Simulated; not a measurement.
# Al2O3: an internal coordinate against the cell, part 3 of 3

A grid of calculations on Al2O3 (R-3, No. 148; 10 atoms in the cell), to see where the energy is lowest and how it rises around there.

DFT LDA, scalar-relativistic, plane waves, PAW.

### Step 13. Point (−0.145 Å, 2.786)

input.yaml reads:

```yaml
crystal:
  lattice:
    - [2.3854043343, 1.3772138346, 4.4310166748]
    - [-2.3854043343, 1.3772138346, 4.4310166748]
    - [0.0, -2.754427669, 4.4310166749]
  atoms:
    - { symbol: Al, position: [0.0, 0.0, 0.0] }
    - { symbol: Al, position: [0.5, 0.5, 0.5] }
    - { symbol: Al, position: [0.6935566717, 0.6935566717, 0.6935566717] }
    - { symbol: Al, position: [0.3064433283, 0.3064433283, 0.3064433283] }
    - { symbol: O, position: [0.3954650873, 0.0782768169, 0.7512715134] }
    - { symbol: O, position: [0.9217231831, 0.2487284866, 0.6045349127] }
    - { symbol: O, position: [0.2487284866, 0.6045349127, 0.9217231831] }
    - { symbol: O, position: [0.7512715134, 0.3954650873, 0.0782768169] }
    - { symbol: O, position: [0.0782768169, 0.7512715134, 0.3954650873] }
    - { symbol: O, position: [0.6045349127, 0.9217231831, 0.2487284866] }
basis:
  ecutwfc: 520.0
kpoints:
  mp_grid: { grid: [6, 6, 6] }
hamiltonian:
  xc: lda
  pseudopotentials: { kind: paw, paw: { folder: soft_1 } }
scf:
  occupations: { method: gaussian, width: 0.05 }
output:
  forces: true
  stress: true
  eigenvalues: true
```

The run is started by

```sh
$ dft run input.yaml --threads 2 --pin off --max-ram 4096MiB --backend cpu --events-out ev --progress --plain --runs-dir out
```

The program printed, cut to the lines that bear on the results:

```text
Warning: <dir> the record states the generating functional pbe (its physics header spells it `PBE`), which answers neither for hamiltonian.xc's functional nor for the lda family's — results may be inconsistent (PPs are generated against a specific XC)
[...]
Warning: RAYON_NUM_THREADS=2 ignored (pool sized by the plan → 2); use --threads N
[...]
Pseudopotentials: kind: paw
Pseudopotential: Al, paw, valence charge 3, recommended cutoff 420 eV (normal), <dir>
Pseudopotential: O, paw, valence charge 6, recommended cutoff 420 eV (normal), <dir>
Functional definition: SPW92
[...]
  atom   2  Al     0.00000000     0.00000000     0.00000000
  atom   3  Al    -0.00000000    -0.00000000    -0.23176499
  atom   4  Al     0.00000000     0.00000000     0.23176499
  atom   5  O     -1.33199872     2.55924091     0.99275008
  atom   6  O     -2.88236700     0.12607572    -0.99275008
  atom   7  O      1.55036828     2.43316519    -0.99275008
  atom   8  O     -1.55036828    -2.43316519     0.99275008
[...]
--- Stress (GPa, compression-positive) ---
        1.183415      -0.000000      -0.000000
        0.000000       1.183415       0.000000
       -0.000000       0.000000       5.225704
  P = ⅓ Tr σ = 2.5308 GPa (25.308 kbar)
--- Band table (eV; the first three rows and the last of 40) ---
[...]
```

Run time: 11 s. Hardware: 2 threads of Arm Neoverse N1, shared host; peak memory 0.41 GiB.

That is 134 meV/atom from the zero.

### Step 14. The map

49 points were computed. Energies in meV/atom, from the relaxed crystal:

```csv
"c/a of the conventional cell at fixed volume ↓, shift of O5 along [1 0 0], its symmetry partners moved alike (measured in the relaxed cell) (Å) →",−0.218,−0.145,−0.073,0.000,0.073,0.145,0.218
3.149,369,225,135,111,167,320,593
3.028,318,172,79,51,102,249,514
2.907,289,141,45,13,59,200,459
2.786,283,134,36,0,41,177,429
2.666,305,154,53,14,50,180,427
2.545,356,204,101,58,90,214,455
2.424,438,286,181,135,162,281,516
```

On the same grid, largest force on an atom (eV/Å):

```csv
"c/a of the conventional cell at fixed volume ↓, shift of O5 along [1 0 0], its symmetry partners moved alike (measured in the relaxed cell) (Å) →",−0.218,−0.145,−0.073,0.000,0.073,0.145,0.218
3.149,4.2,2.9,1.4,0.8,2.7,5.3,8.4
3.028,4.2,2.9,1.5,0.6,2.4,5.0,8.1
2.907,4.2,3.0,1.6,0.4,2.2,4.7,7.8
2.786,4.2,3.1,1.7,0.0,2.0,4.5,7.5
2.666,4.2,3.1,1.8,0.5,1.8,4.3,7.3
2.545,4.2,3.2,1.9,1.0,1.7,4.1,7.0
2.424,4.2,3.2,1.9,1.7,1.8,3.9,6.8
```

### Step 15. Outcome

This closing draws on all 3 parts. Changes of volume or cell count from the first structure of part 1.

| quantity | value |
| --- | --- |
| relaxed cell (conventional) | a = 4.771 Å, b = 4.771 Å, c = 13.293 Å, α = 90.00°, β = 90.00°, γ = 120.00° |
| space group (0.01 Å) | R-3 (No. 148) |
| volume | 8.73 Å³/atom |
| lowest point | (0.000 Å, 2.786), 0 meV/atom |
| highest computed point | (0.218 Å, 3.149), 593 meV/atom above the lowest |
| largest force on an atom (eV/Å) | 0.0 at (0.000 Å, 2.786) to 8.4 at (0.218 Å, 3.149); 0.0 at the lowest point |
| time for all points | 8.4 min on 2 threads, shared host |

The cell shrank by 1.8 % in volume on relaxing. The lowest computed point is at (0.000 Å, 2.786), which is the relaxed crystal itself. The grid shows no well of another kind. The highest computed point, (0.218 Å, 3.149), lies 593 meV/atom above the lowest. Round the minimum the two coordinates are nearly uncoupled. A rigid map gives upper bounds: relaxing the other coordinates can only lower a point.
